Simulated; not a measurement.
**ZnSn3: energies, forces and stress near the listed structure**

Aim: see how energy, forces, stress and gap of ZnSn3 answer to random distortions, further strains and shifts, distortions that keep the symmetry, other functionals. Nothing is relaxed unless a step says so.

Method: DFT PBEsol, scalar-relativistic, plane waves, PAW.

### Step 1. The starting structure

Symmetry: Fm-3m, No. 225, cubic system. The conventional cell has a = 7.401 Å, b = 7.401 Å, c = 7.401 Å, α = 90.00°, β = 90.00°, γ = 90.00°. Zn (site symmetry m-3m) is surrounded by 8 Sn at 3.20 Å. Around Sn (site symmetry -43m) lie 4 Zn at 3.20 Å and 4 Sn at 3.20 Å. Sn (site symmetry m-3m) has 8 Sn at 3.20 Å as nearest neighbours.

Structure file:

```xyz
4
Lattice="0.0000 3.7007 3.7007 3.7007 0.0000 3.7007 3.7007 3.7007 0.0000" Properties=species:S:1:pos:R:3 pbc="T T T"
Zn    0.0000    0.0000    0.0000
Sn    1.8503    1.8503    1.8503
Sn    5.5510    5.5510    5.5510
Sn    3.7007    3.7007    3.7007
```

The structure comes from the Materials Project (structure only).

### Step 2. A change within the space group

Against the listed cell: strain xx, yy, zz, yz, xz, xy = +3.3, +3.3, +3.3, +0.0, +0.0, +0.0 %.

File input.yaml:

```yaml
crystal:
  lattice:
    - [0.0, 3.8219657424, 3.8219657424]
    - [3.8219657424, 0.0, 3.8219657424]
    - [3.8219657424, 3.8219657424, 0.0]
  atoms:
    - { symbol: Zn, position: [0.0, 0.0, 0.0] }
    - { symbol: Sn, position: [0.25, 0.25, 0.25] }
    - { symbol: Sn, position: [0.75, 0.75, 0.75] }
    - { symbol: Sn, position: [0.5, 0.5, 0.5] }
basis:
  ecutwfc: 420
kpoints:
  mp_grid: { grid: [10, 10, 10] }
hamiltonian:
  xc: pbesol
scf:
  occupations: { method: gaussian, width: 0.1 }
output:
  forces: true
  stress: true
  eigenvalues: true
```

The run is started by

```bash
dft run input.yaml --threads 1 --pin off --max-ram 1331MiB --backend cpu --events-out ev --progress --plain --runs-dir out
```

Output, cut to the lines that bear on the results:

```text
Warning: RAYON_NUM_THREADS=1 ignored (pool sized by the plan → 1); use --threads N
[...]
Pseudopotentials: kind: paw
Pseudopotential: Zn, paw, valence charge 12, recommended cutoff 420 eV (normal), Zn.paw
Pseudopotential: Sn, paw, valence charge 14, recommended cutoff 420 eV (normal), Sn.paw
Functional definition: PBEsol
[...]
Crystal: 4 atoms, lattice volume = 111.658 Å³
Basis set: ecut = 420 eV, 2133 PW (Γ), exchange–correlation on 80×80×80 points (8 copies of the dense FFT grid, shifted against one another)
Bands: 33, of which v1, the nominal top of the filled ones, is band 27 counted from 1 (26 counted from 0)
Symmetry: 48 space group operations
Space group: Fm-3m (ITA 225), of the structure as read, at distance tolerance 4.8e-5 Å
k-points: 47 of 1000
[...]
SCF iter   1: F=—  HF=-21129.410635 eV  |F-HF|=—  |Δ(HF+E_count)|=         —  Δρ=2.99e-3  dr2=6.75e-3  ethr=1.77e-3  ⟨swp⟩=6.4  Hψ=6799  notcnv=0
[...]
SCF iter   8: F=-21129.405213 eV  HF=-21129.405213 eV  |F-HF|=5.07e-8  |Δ(HF+E_count)|=   3.89e-8  Δρ=6.67e-6  dr2=4.60e-8  ethr=1.85e-10  ⟨swp⟩=8.6  Hψ=7490  notcnv=0
[...]
SCF converged after 8 iterations
Free energy (F): -21129.405213 eV
[...]
E sigma→0 (E₀):  -21129.399467 eV
Entropy (-TS):   -0.011491 eV (-2.873 meV/atom)
Fermi energy:    8.662408 eV
[...]
--- Forces (eV/Å), atoms counted from 1 ---
  atom   1  Zn    -0.00000000     0.00000000     0.00000000
  atom   2  Sn     0.00000000     0.00000000    -0.00000000
  atom   3  Sn     0.00000000     0.00000000     0.00000000
  atom   4  Sn     0.00000000    -0.00000000     0.00000000
[...]
--- Stress (GPa, compression-positive) ---
       -5.668276       0.000000      -0.000000
        0.000000      -5.668276      -0.000000
        0.000000      -0.000000      -5.668276
  P = ⅓ Tr σ = -5.6683 GPa (-56.683 kbar)
--- Band table (eV; the first three rows and the last of 47) ---
[...]
```

Wall time 12 s (1 thread of an Arm CPU, shared host); peak memory 0.45 GiB.

### Step 3. Changing settings: mp_grid.grid [5, 5, 5], dr2_threshold 1.0e-05

input.yaml, as its differences from that of step 2:

```diff
@@ -13,3 +13,3 @@
 kpoints:
-  mp_grid: { grid: [10, 10, 10] }
+  mp_grid: { grid: [5, 5, 5] }
 hamiltonian:
@@ -18,5 +18,6 @@
   occupations: { method: gaussian, width: 0.1 }
+  convergence: { dr2_threshold: 1.0e-05 }
 output:
   forces: true
+  eigenvalues: true
   stress: true
-  eigenvalues: true
```

The run is started by

```bash
dft run input.yaml --threads 1 --pin off --max-ram 1331MiB --backend cpu --events-out ev --progress --plain --runs-dir out
```

Output, cut to the lines that bear on the results:

```text
Warning: scf.convergence.dr2_threshold = 1e-5 eV is looser than this run's default, which is 1e-7 eV or tighter. The error in the forces grows as the threshold's square root, so leave the key out unless less accurate forces are enough
Warning: output.stress: scf.convergence.dr2_threshold = 1e-5 eV is looser than the 4e-10 eV advised for a printed stress (1e-10 eV for each atom of the cell: 4). What an SCF threshold leaves in a stress goes as its square root, and in the free energy as the threshold itself, and one [...]
Warning: RAYON_NUM_THREADS=1 ignored (pool sized by the plan → 1); use --threads N
[...]
[... 4 set-up lines as earlier in the session ...]
[...]
Crystal: 4 atoms, lattice volume = 111.658 Å³
Basis set: ecut = 420 eV, 2133 PW (Γ), exchange–correlation on 80×80×80 points (8 copies of the dense FFT grid, shifted against one another)
Bands: 33, of which v1, the nominal top of the filled ones, is band 27 counted from 1 (26 counted from 0)
[... 2 set-up lines as earlier in the session ...]
k-points: 10 of 125
[...]
SCF iter   1: F=—  HF=-21129.589625 eV  |F-HF|=—  |Δ(HF+E_count)|=         —  Δρ=2.50e-3  dr2=5.35e-3  ethr=1.77e-3  ⟨swp⟩=6.8  Hψ=1459  notcnv=0
[...]
SCF iter   6: F=-21129.584330 eV  HF=-21129.584331 eV  |F-HF|=5.17e-7  |Δ(HF+E_count)|=   3.14e-6  Δρ=2.24e-5  dr2=5.88e-7  ethr=1.18e-8  ⟨swp⟩=5.5  Hψ=1447  notcnv=0
[...]
SCF converged after 6 iterations
Free energy (F): -21129.584330 eV
[...]
E sigma→0 (E₀):  -21129.578892 eV
Entropy (-TS):   -0.010876 eV (-2.719 meV/atom)
Fermi energy:    8.939931 eV
[...]
--- Forces (eV/Å), atoms counted from 1 ---
  atom   1  Zn    -0.00000000     0.00000000    -0.00000000
  atom   2  Sn     0.00000000     0.00000000    -0.00000000
  atom   3  Sn     0.00000000    -0.00000000     0.00000000
  atom   4  Sn     0.00000000    -0.00000000     0.00000000
[...]
--- Stress (GPa, compression-positive) ---
       -6.297457       0.000000       0.000000
       -0.000000      -6.297457       0.000000
        0.000000       0.000000      -6.297457
  P = ⅓ Tr σ = -6.2975 GPa (-62.975 kbar)
--- Band table (eV; the first three rows and the last of 10) ---
[...]
```

It took 3.1 s on 1 thread of an Arm CPU, shared host; peak memory 0.36 GiB.

| run | ending | energy change | pressure (GPa) | gap (eV) | force (eV/Å) | cycles | time |
| --- | --- | --- | --- | --- | --- | --- | --- |
| step 2 | converged | 0 | -5.7 | 0.00 | 0.00 | 8 | 12 s |
| variant | converged | -44.8 meV/atom | -6.3 | 0.00 | 0.00 | 6 | 3.1 s |

Changing the k-point mesh and convergence setting moves the energy by -44.8 meV/atom, and the pressure goes from -5.7 to -6.3 GPa. The energy is not variational in the mesh, so the sign tells nothing. Of the settings changed, the mesh is the one that moves energies this far. Cost: 6 SCF cycles against 8, 3.1 s against 12 s. These settings are too coarse to quote as the system's properties.

### Step 4. A change within the space group

The change: strain xx, yy, zz, yz, xz, xy = +0.4, +0.4, +0.4, +0.0, +0.0, +0.0 %.

input.yaml, as its differences from that of step 2:

```diff
@@ -2,5 +2,5 @@
   lattice:
-    - [0.0, 3.8219657424, 3.8219657424]
-    - [3.8219657424, 0.0, 3.8219657424]
-    - [3.8219657424, 3.8219657424, 0.0]
+    - [0.0, 3.7149416719, 3.7149416719]
+    - [3.7149416719, 0.0, 3.7149416719]
+    - [3.7149416719, 3.7149416719, 0.0]
   atoms:
@@ -22 +22,6 @@
   eigenvalues: true
+  populations: true
+  write_density: true
+  write_potential: true
+  elf: true
+  volumetric_format: npy
```

The run is started by

```bash
dft run input.yaml --threads 1 --pin off --max-ram 1331MiB --backend cpu --events-out ev --progress --plain --runs-dir out
```

Output, cut to the lines that bear on the results:

```text
Warning: RAYON_NUM_THREADS=1 ignored (pool sized by the plan → 1); use --threads N
[...]
[... 4 set-up lines as earlier in the session ...]
[...]
Crystal: 4 atoms, lattice volume = 102.538 Å³
Basis set: ecut = 420 eV, 1989 PW (Γ), exchange–correlation on 72×72×72 points (8 copies of the dense FFT grid, shifted against one another)
Bands: 33, of which v1, the nominal top of the filled ones, is band 27 counted from 1 (26 counted from 0)
[... 1 set-up line as earlier in the session ...]
Space group: Fm-3m (ITA 225), of the structure as read, at distance tolerance 4.7e-5 Å
k-points: 47 of 1000
[...]
SCF converged after 7 iterations
Free energy (F): -21129.656944 eV
[...]
E sigma→0 (E₀):  -21129.649962 eV
Entropy (-TS):   -0.013964 eV (-3.491 meV/atom)
Fermi energy:    9.830292 eV
[...]
--- Forces (eV/Å), atoms counted from 1 ---
  atom   1  Zn    -0.00000000     0.00000000     0.00000000
  atom   2  Sn     0.00000000     0.00000000    -0.00000000
  atom   3  Sn     0.00000000     0.00000000    -0.00000000
  atom   4  Sn     0.00000000     0.00000000     0.00000000
[...]
--- Stress (GPa, compression-positive) ---
       -2.935447      -0.000000       0.000000
        0.000000      -2.935447      -0.000000
        0.000000      -0.000000      -2.935447
  P = ⅓ Tr σ = -2.9354 GPa (-29.354 kbar)
--- Band table (eV; the first three rows and the last of 47) ---
[...]
--- Löwdin populations: 4 sites ---
  site symbol       q [e]
     0     Zn     11.1921
     1     Sn     14.2295
     2     Sn     14.2295
     3     Sn     14.0905
  spilling = 0.004783 (of n_electrons = 54.000000)
```

Run time: 15 s. Hardware: 1 thread of an Arm CPU, shared host; peak memory 0.42 GiB.

Per atom:

```csv
atom,Löwdin electrons
Zn1,11.19
Sn2,14.23
Sn3,14.23
Sn4,14.09
```

The Löwdin counts miss 0.26 of the 54 electrons, which the atomic orbitals do not span, so they are no charges.

Axes a, b and c in the maps are those of this run's conventional cell (a, b, c = 7.430, 7.430, 7.430 Å).

Density in a lattice plane of the grid's cell (edges 7.43 and 7.43 Å, at 0.000 of the third edge), which holds Zn and Sn.

Ten even steps from ' ' (0.08 e/Å³) to '@' (45.81 e/Å³):
```
::..                  ......                  ..
                                                
                                                
                                                
                                                
                                                
                                                
                                                
....                  ..::..                  ..
--::                  --@@--                  ::
....                  ..::..                  ..
                                                
                                                
                                                
                                                
                                                
                                                
                                                
::..                  ......                  ..
@@--                  ::--::                  --
```
Columns run along the first of these edges and rows up along the second, over one cell in 24 and 20 even steps from the bottom left corner. Atoms in the plane (fractional): Zn at (0.00, 0.00), Zn at (0.50, 0.50), Sn at (0.00, 0.50), Sn at (0.50, 0.00).

ELF in the same plane.

Values, 12 rows by 12 columns:
```
0.09 0.21 0.23 0.17 0.34 0.33 0.17 0.33 0.34 0.17 0.23 0.21
0.21 0.23 0.20 0.19 0.26 0.34 0.33 0.34 0.26 0.19 0.20 0.23
0.16 0.17 0.19 0.19 0.19 0.17 0.16 0.17 0.19 0.19 0.19 0.17
0.33 0.34 0.26 0.19 0.20 0.23 0.21 0.23 0.20 0.19 0.26 0.34
0.17 0.33 0.34 0.17 0.23 0.21 0.09 0.21 0.23 0.17 0.34 0.33
0.00 0.17 0.33 0.16 0.21 0.09 0.00 0.09 0.21 0.16 0.33 0.17
0.17 0.33 0.34 0.17 0.23 0.21 0.09 0.21 0.23 0.17 0.34 0.33
0.33 0.34 0.26 0.19 0.20 0.23 0.21 0.23 0.20 0.19 0.26 0.34
0.16 0.17 0.19 0.19 0.19 0.17 0.16 0.17 0.19 0.19 0.19 0.17
0.21 0.23 0.20 0.19 0.26 0.34 0.33 0.34 0.26 0.19 0.20 0.23
0.09 0.21 0.23 0.17 0.34 0.33 0.17 0.33 0.34 0.17 0.23 0.21
0.00 0.09 0.21 0.16 0.33 0.17 0.00 0.17 0.33 0.16 0.21 0.09
```
Columns run along the first of these edges and rows up along the second, over one cell in 12 and 12 even steps from the bottom left corner. Atoms in the plane (fractional): Zn at (0.00, 0.00), Zn at (0.50, 0.50), Sn at (0.00, 0.50), Sn at (0.50, 0.00).

Both are smooth fields of the valence electrons: close to the nuclei they are not physical.

[end of part 1 of 2]
